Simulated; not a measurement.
**TaRu: stress in a strained cell**

Aim: deform TaRu (equal xy, yz and zx engineering shear strains of -2 %) and compute stress, forces and field gradients with LAPW, PAW and all-electron datasets made for the crystal.

Computed with an electronic-structure code (DFT LDA, scalar-relativistic, unless a step's input says otherwise).

## Step 1: The starting structure

It takes space group Pm-3m (No. 221, cubic). Conventional cell: a = 3.187 Å, b = 3.187 Å, c = 3.187 Å, α = 90.00°, β = 90.00°, γ = 90.00°. Ta (site symmetry m-3m) is surrounded by 8 Ru at 2.76 Å. Around Ru (site symmetry m-3m) lie 8 Ta at 2.76 Å.

Structure file:

```cif
data_structure
_symmetry_space_group_name_H-M 'P 1'
_symmetry_Int_Tables_number 1
_cell_length_a 3.1870
_cell_length_b 3.1870
_cell_length_c 3.1870
_cell_angle_alpha 90.000
_cell_angle_beta 90.000
_cell_angle_gamma 90.000
_cell_volume 32.37
loop_
_atom_site_label
_atom_site_type_symbol
_atom_site_fract_x
_atom_site_fract_y
_atom_site_fract_z
_atom_site_occupancy
Ta1 Ta 0.50000 0.50000 0.50000 1
Ru1 Ru 0.00000 0.00000 0.00000 1
```

Atoms are numbered in the order of the input: Ta1, Ru2.

## Step 2: The deformed structure

Space group Pm-3m before, R-3m after.

## Step 3: All-electron LAPW

File input.yaml:

```yaml
crystal:
  lattice:
    - [3.187, -0.03187, -0.03187]
    - [-0.03187, 3.187, -0.03187]
    - [-0.03187, -0.03187, 3.187]
  atoms:
    - { symbol: Ta, position: [0.5, 0.5, 0.5] }
    - { symbol: Ru, position: [0.0, 0.0, 0.0] }
kpoints:
  mp_grid: { grid: [13, 13, 13] }
  band_path:
    path:
      - [0.0, 0.0, 0.0]
      - [0.5, 0.0, 0.0]
      - [0.5, -0.5, 0.5]
      - [0.4804921086, -0.5195078914, 0.4804921086]
      - [0.4804921086, 0.4804921086, 0.4804921086]
      - [0.0, 0.0, 0.0]
      - [0.5, -0.5, 0.0]
    npoints: 5
scf:
  occupations: { method: fermi_dirac, width: 0.03 }
hamiltonian:
  xc: lda
  pseudopotentials: { kind: all_electron, lapw: { basis_error: 0.00025 } }
output:
  forces: true
  stress: true
  eigenvalues: true
```

On the command line:

```sh
$ dft run input.yaml --threads 1 --pin off --max-ram 3072MiB --backend cpu --events-out ev --progress --plain --runs-dir out
```

The log of the run (excerpt; [...] marks lines left out):

```text
LAPW: plane waves up to 9.271 Å⁻¹, error target 2.5e-4 eV per atom; small_component_spin mean_spin; Ru in spheres of 1.314 Å, 32 of its electrons in bands, Dirac shells []; Ta in spheres of 1.391 Å, 43 of its electrons in bands, Dirac shells []
[...]
Pseudopotentials: kind: all_electron
Pseudopotential: Ta, LAPW, valence charge 43, Koelling and Harmon's equation, gaussian nucleus
Pseudopotential: Ru, LAPW, valence charge 32, Koelling and Harmon's equation, gaussian nucleus
Functional definition: SPW92
[...]
Crystal: 2 atoms, lattice volume = 32.360 Å³
Basis set: ecut = 327.473913672198 eV, 455 PW (Γ), exchange–correlation at level 2
Bands: 45, of which v1, the nominal top of the filled ones, is band 38 counted from 1 (37 counted from 0)
Symmetry: 12 space group operations
Space group: R-3m (ITA 166), of the structure as read, at distance tolerance 3.2e-5 Å
k-points: 231 of 2197
[...]
SCF iter   1: F=—  HF=-547496.005226 eV  |F-HF|=—  |Δ(HF+E_count)|=         —  Δρ=6.29e-2  dr2=1.43e0  ethr=1.91e-3  ⟨swp⟩=2.0  Hψ=62040  notcnv=0
[...]
the basis was enlarged: its passes take 579.0 KiB over the memory plan, 1 of 1 planned eigensolver slots
[...]
SCF iter  13: F=-547494.946602 eV  HF=-547494.946602 eV  |F-HF|=3.26e-8  |Δ(HF+E_count)|=   6.05e-9  Δρ=5.15e-6  dr2=1.63e-8  ethr=1.37e-10  ⟨swp⟩=2.0  Hψ=30721  notcnv=0
[...]
NSCF: frozen V_eff on 31 k-points
SCF converged after 13 iterations
Free energy (F): -547494.946602 eV
[...]
E sigma→0 (E₀):  -547494.941272 eV
Entropy (-TS):   -0.010661 eV (-5.331 meV/atom)
Fermi energy:    25.134020 eV
[...]
--- Forces (eV/Å), atoms counted from 1 ---
  atom   1  Ta     0.00000000     0.00000000     0.00000000
  atom   2  Ru    -0.00000000     0.00000000    -0.00000000
[...]
--- Stress (GPa, compression-positive) ---
      -15.908863       1.502648       1.502648
        1.502648     -15.908863       1.502648
        1.502648       1.502648     -15.908863
  P = ⅓ Tr σ = -15.9089 GPa (-159.089 kbar)
--- Band table (eV; the first three rows and the last of 231) ---
[...]
```

Wall time 77 s (1 thread of Intel Xeon 6975P-C (Granite Rapids), shared host); peak memory 1.2 GiB.

Read from it: pressure -15.91 GPa; no gap.

## Step 4: PAW with frozen cores

File input.yaml:

```yaml
crystal:
  lattice:
    - [3.187, -0.03187, -0.03187]
    - [-0.03187, 3.187, -0.03187]
    - [-0.03187, -0.03187, 3.187]
  atoms:
    - { symbol: Ta, position: [0.5, 0.5, 0.5] }
    - { symbol: Ru, position: [0.0, 0.0, 0.0] }
kpoints:
  mp_grid: { grid: [13, 13, 13] }
scf:
  occupations: { method: fermi_dirac, width: 0.03 }
hamiltonian:
  xc: lda
  pseudopotentials: { kind: paw }
output:
  forces: true
  stress: true
  eigenvalues: true
  efg: { contact_densities: true }
  write_density: true
  write_potential: true
  elf: true
  volumetric_format: npy
```

On the command line:

```sh
$ dft run input.yaml --threads 1 --pin off --max-ram 3072MiB --backend cpu --events-out ev --progress --plain --runs-dir out
```

The log of the run:

```text
Ru, Ta: output.efg is read without spin–orbit coupling, which moves field gradients at and beside such atoms by some per cent and up to a factor of two; PAW files take it under magnetization.noncollinear and magnetization.spin_orbit
Engine: dft
Pseudopotentials: kind: paw
Pseudopotential: Ta, paw, valence charge 13, recommended cutoff 420 eV (normal)
Pseudopotential: Ru, paw, valence charge 16, recommended cutoff 420 eV (normal)
[... 1 set-up line as earlier in the session ...]
  exchange = slater_x
  correlation = pw_c
Crystal: 2 atoms, lattice volume = 32.360 Å³
Basis set: ecut = 420 eV, 619 PW (Γ)
Bands: 19, of which v1, the nominal top of the filled ones, is band 15 counted from 1 (14 counted from 0)
[... 2 set-up lines as earlier in the session ...]
k-points: 231 of 2197
Non-local potential: Ta, projectors of the file, l = 0: 3, l = 1: 2, l = 2: 2, l = 3: 1
Non-local potential: Ru, projectors of the file, l = 0: 3, l = 1: 2, l = 2: 2, l = 3: 1
PAW form: soft (Blöchl's): semilocal exchange-correlation on the pseudo side does not see the compensation charge
PAW frozen core: Ta, regenerated for the run's functional, and the local potential with it (the file was generated under x = pbe(κ = 0.804, μ = 0.2195149727645171), c = pbe(β = 0.06672455060314922))
PAW frozen core: Ru, regenerated for the run's functional, and the local potential with it (the file was generated under x = pbe(κ = 0.804, μ = 0.2195149727645171), c = pbe(β = 0.06672455060314922))
PAW one-centre angular grid: Ta, 590 points (default); XC on 64 Gauss nodes
PAW one-centre angular grid: Ru, 590 points (default); XC on 64 Gauss nodes
Initial density: superposition of atomic densities (neutral atoms: chi_scale 0, normalization atom), corrected by the library's trained network
Initial wavefunctions: pseudopotential atomic-orbital guess
Functional: x = slater, c = lda
SCF iter   1: F=—  HF=-15441.286934 eV  |F-HF|=—  |Δ(HF+E_count)|=         —  Δρ=1.33e-2  dr2=9.40e-2  ethr=1.77e-3  ⟨swp⟩=5.7  Hψ=18867  notcnv=0
preconditioner: auto → none  [metal: Δε(μ)=0.003 eV  Ē_g=5.354 eV  σ=0.030 eV  W_gap=0.02  n_scr=6 (ndim 8)  ℏωp=23.5 eV  f_vac=0.000  D(μ)=3.41/eV (n_scr^D=32)  sad-step TF]
SCF iter   2: F=—  HF=-15441.284185 eV  |F-HF|=—  |Δ(HF+E_count)|=   2.75e-3  Δρ=9.33e-3  dr2=5.16e-2  ethr=3.24e-4  ⟨swp⟩=1.2  Hψ=6285  notcnv=0
SCF iter   3: F=—  HF=-15441.279430 eV  |F-HF|=—  |Δ(HF+E_count)|=   4.76e-3  Δρ=2.16e-3  dr2=1.80e-3  ethr=1.78e-4  ⟨swp⟩=1.8  Hψ=4835  notcnv=0
SCF iter   4: F=—  HF=-15441.279164 eV  |F-HF|=—  |Δ(HF+E_count)|=   2.65e-4  Δρ=5.16e-4  dr2=2.90e-5  ethr=6.22e-6  ⟨swp⟩=2.3  Hψ=7013  notcnv=0  defer=1
SCF iter   5: F=—  HF=-15441.279168 eV  |F-HF|=—  |Δ(HF+E_count)|=   3.52e-6  Δρ=5.37e-5  dr2=1.05e-6  ethr=1.00e-7  ⟨swp⟩=2.0  Hψ=7623  notcnv=0  defer=1
SCF iter   6: F=-15441.279168 eV  HF=-15441.279168 eV  |F-HF|=2.50e-9  |Δ(HF+E_count)|=   1.28e-7  Δρ=6.35e-6  dr2=4.70e-9  ethr=3.45e-10  ⟨swp⟩=9.5  Hψ=29013  notcnv=0
SCF 1 converged in 6 iterations: F = -15441.279168 eV  dr2 = 4.70e-9
SCF converged after 6 iterations
Free energy (F): -15441.279168 eV
Harris-Foulkes:  -15441.279168 eV  (|F-HF|=2.50e-9)
Internal energy: -15441.268487 eV  (E = F + TS)
E sigma→0 (E₀):  -15441.273827 eV
Entropy (-TS):   -0.010680 eV (-5.340 meV/atom)
Fermi energy:    20.755974 eV
--- Per-component energies (eV) ---
  E_band       = -195.724586
  E_kinetic    = 878.835587
  E_local      = -1973.590723  (includes V_loc(G=0)·N_el)
  E_nonlocal   = 368.439144
  E_hartree    = 657.683826
  E_xc         = -405.674323
  E_vxc        = -442.078698  (∫ρ·V_xc dr)
  E_paw        = -11490.055335  (= ΣΔE_a)
  E_vpaw       = -342.695929  (= ΣTr[D̂ρ^β])
  E_aug_tail   = -0.000094  (compensation charges beyond the density's cutoff)
  E_ewald      = -3477.737156
  E_core_change = 0.830588  (= ΣΔE_core)
  E_smearing   = -0.010680  (= −TS)
  E_closure    = 0.000000  (closes the sum)
  Σ components = -15441.279168   (vs F -15441.279168, Δ=0.00e0)
--- Forces (eV/Å), atoms counted from 1 ---
  atom   1  Ta     0.00000000     0.00000000     0.00000000
  atom   2  Ru    -0.00000000     0.00000000     0.00000000
  max |Σ_I F_I| component: 1.29e-29 eV/Å
--- Stress (GPa, compression-positive) ---
      -16.054107       1.497733       1.497733
        1.497733     -16.054107       1.497733
        1.497733       1.497733     -16.054107
  P = ⅓ Tr σ = -16.0541 GPa (-160.541 kbar)
--- PAW observables at the nuclei: V_zz in 10²¹ V/m², potentials from the cell's mean, atoms counted from 1 ---
  atom   1  Ta V_zz =    -0.554131   η = 0.0000   by run symmetry: allowed
            electrostatic potential = -14500.762484 V   contact ρ = 8123776.255361 e/Å³
  atom   2  Ru V_zz =    +1.245470   η = 0.0000   by run symmetry: allowed
            electrostatic potential = -6804.873679 V   contact ρ = 716483.854171 e/Å³
--- Band table (eV; the first three rows and the last of 231) ---
  k-point 0: bands = ["-52.2484", "-47.8622", "-22.3161", "-22.2634", "-22.2634", "-14.2141", "-14.2009", "-14.2009", "11.9862", "14.9500", "14.9500", "18.1513", "18.5320", "18.5320", "21.7345", "21.7345", "24.5791", "24.5791", "25.0010"]
  k-point 1: bands = ["-52.2479", "-47.8617", "-22.3170", "-22.2665", "-22.2624", "-14.2265", "-14.2076", "-14.2007", "12.1168", "15.0149", "15.0487", "18.1663", "18.5157", "18.5554", "21.5850", "21.7857", "24.1612", "24.3080", "24.7233"]
  k-point 2: bands = ["-52.2465", "-47.8604", "-22.3216", "-22.2733", "-22.2599", "-14.2766", "-14.2102", "-14.2001", "12.4975", "15.2079", "15.3243", "18.1994", "18.4757", "18.6398", "21.1658", "21.9212", "23.3031", "23.4642", "24.3906"]
  k-point 230: bands = ["-52.2267", "-47.8294", "-22.3819", "-22.3411", "-22.3405", "-14.4685", "-14.4606", "-14.4589", "16.8606", "17.0055", "17.1045", "17.7802", "17.8332", "17.9925", "20.4941", "20.5052", "24.7498", "24.7641", "27.7251"]
```

Wall time 5.5 s (1 thread of Intel Xeon 6975P-C (Granite Rapids), shared host); peak memory 0.49 GiB.

In short: pressure -16.05 GPa; no gap; Vzz Ta1 -0.55 (η = 0.00), Ru2 1.25 (η = 0.00) (10²¹ V/m²).

The fields are shown in the conventional cell of this run's space group, carried over from its grid by interpolation.

Density in a lattice plane of the grid's cell (edges 4.55 and 5.41 Å, at 0.000 of the third edge), which holds Ta and Ru.

Ten even steps from '0' (0.22 e/Å³) to '9' (10.12 e/Å³):
```
98520000000000000258
54210000000000000124
11000000000000000001
00000000000000000000
00000000000000000000
00000000000000000000
11000000000000000001
33210000000000000123
34320000000000000234
23420000000000000243
34320000000000000234
33210000000000000123
11000000000000000001
00000000000000000000
00000000000000000000
00000000000000000000
11000000000000000001
54210000000000000124
98520000000000000258
99731000000000001379
```
Columns run along the first of these edges and rows up along the second, over one cell in 20 and 20 even steps from the bottom left corner. Atoms in the plane (fractional): Ta at (1.00, 0.50), Ru at (0.00, 0.00).

ELF in the same plane.

Ten even steps from '0' (0.00) to '9' (0.71):
```
67974345544455434797
99753345433345433579
76433454433344543346
44444554433344554444
44455555444445555544
33334555444445554333
77532455444445542357
99963345444445433699
46984245544455424896
02895235554555325982
46984245544455424896
99963345444445433699
77532455444445542357
33334555444445554333
44455555444445555544
44444554433344554444
76433454433344543346
99753345433345433579
67974345544455434797
15985445544455445895
```
Columns run along the first of these edges and rows up along the second, over one cell in 20 and 20 even steps from the bottom left corner. Atoms in the plane (fractional): Ta at (1.00, 0.50), Ru at (0.00, 0.00).

Both are smooth fields of the valence electrons: close to the nuclei they are not physical.

## Step 5: All-electron PAW on datasets made for the crystal

Changes to input.yaml since step 4:

```diff
@@ -14,3 +14,3 @@
   xc: lda
-  pseudopotentials: { kind: paw }
+  pseudopotentials: { kind: all_electron, datasets: crystal }
 output:
@@ -20,5 +20 @@
   efg: { contact_densities: true }
-  write_density: true
-  write_potential: true
-  elf: true
-  volumetric_format: npy
```

On the command line:

```sh
$ dft run input.yaml --threads 1 --pin off --max-ram 3072MiB --backend cpu --events-out ev --progress --plain --runs-dir out
```

The log of the run (excerpt; [...] marks lines left out):

```text
[...]
band count auto-derived: 21 (N_el = 29.0; filled up to band 15; 19 by the electrons, moments and atoms)
Ru, Ta: output.efg is read without spin–orbit coupling, which moves field gradients at and beside such atoms by some per cent and up to a factor of two; PAW files take it under magnetization.noncollinear and magnetization.spin_orbit
[...]
[... 1 set-up line as earlier in the session ...]
Pseudopotential: Ta, paw, valence charge 27, recommended cutoff 260 eV (normal), Koelling and Harmon's equation, gaussian nucleus
Pseudopotential: Ru, paw, valence charge 16, recommended cutoff 260 eV (normal), Koelling and Harmon's equation, gaussian nucleus
[... 1 set-up line as earlier in the session ...]
[...]
Crystal: 2 atoms, lattice volume = 32.360 Å³
Basis set: ecut = 260 eV, 299 PW (Γ)
Bands: 21, of which v1, the nominal top of the filled ones, is band 15 counted from 1 (14 counted from 0)
[...]
--- Stress (GPa, compression-positive) ---
      -15.909629       1.502773       1.502773
        1.502773     -15.909629       1.502773
        1.502773       1.502773     -15.909629
  P = ⅓ Tr σ = -15.9096 GPa (-159.096 kbar)
  It holds what live shells' own plane waves past their cutoff add
--- PAW observables at the nuclei: V_zz in 10²¹ V/m², potentials from the cell's mean, atoms counted from 1 ---
  atom   1  Ta V_zz =    -0.553962   η = 0.0000   by run symmetry: allowed
            electrostatic potential = -14494.838485 V   contact ρ = 8119644.097995 e/Å³
  atom   2  Ru V_zz =    +1.224165   η = 0.0000   by run symmetry: allowed
            electrostatic potential = -6801.019501 V   contact ρ = 716503.626559 e/Å³
--- Band table (eV; the first three rows and the last of 231) ---
  k-point 0: bands = ["-47.8443", "-43.4750", "-17.9182", "-17.8665", "-17.8665", "-9.8346", "-9.8217", "-9.8217", "16.3621", "19.3264", "19.3264", "22.5281", "22.9085", "22.9085", "26.1139", "26.1139", "28.9591", "28.9591", "29.3816"]
[...]
```

Run time: 43 s. Hardware: 1 thread of Intel Xeon 6975P-C (Granite Rapids), shared host; peak memory 1.5 GiB.

Read from it: pressure -15.91 GPa; no gap; Vzz Ta1 -0.55 (η = 0.00), Ru2 1.22 (η = 0.00) (10²¹ V/m²).

## Step 6: Stress and forces compared

Stress (GPa, compression positive):

```csv
method,xx,yy,zz,yz,xz,xy
LAPW,-15.91,-15.91,-15.91,1.50,1.50,1.50
PAW,-16.05,-16.05,-16.05,1.50,1.50,1.50
crystal datasets,-15.91,-15.91,-15.91,1.50,1.50,1.50
```

| method | pressure (GPa) | Vzz Ta1 (10²¹ V/m²) | Vzz Ru2 (10²¹ V/m²) | SCF cycles, all passes |
| --- | --- | --- | --- | --- |
| LAPW | -15.91 | – | – | 13 |
| PAW | -16.05 | -0.55 | 1.25 | 6 |
| crystal datasets | -15.91 | -0.55 | 1.22 | 10 |

## Step 7: Results

| quantity | value |
| --- | --- |
| pressure | LAPW -15.91, PAW -16.05, crystal datasets -15.91 GPa |
| largest shear or deviatoric stress (LAPW) | 1.50 GPa |

**Reading.** The largest part of the stress beyond the pressure is 1.50 GPa in size; the atoms are carried along and not relaxed. No run of the undeformed cell stands beside it, so the pressure holds what the given cell had before the change. PAW: stress within 0.15 GPa of LAPW. Crystal datasets: stress within 0.01 GPa of LAPW. Spin-orbit coupling is left out, though the cell holds Ta; in elements this heavy it can shift bands and gaps by tenths of an eV.
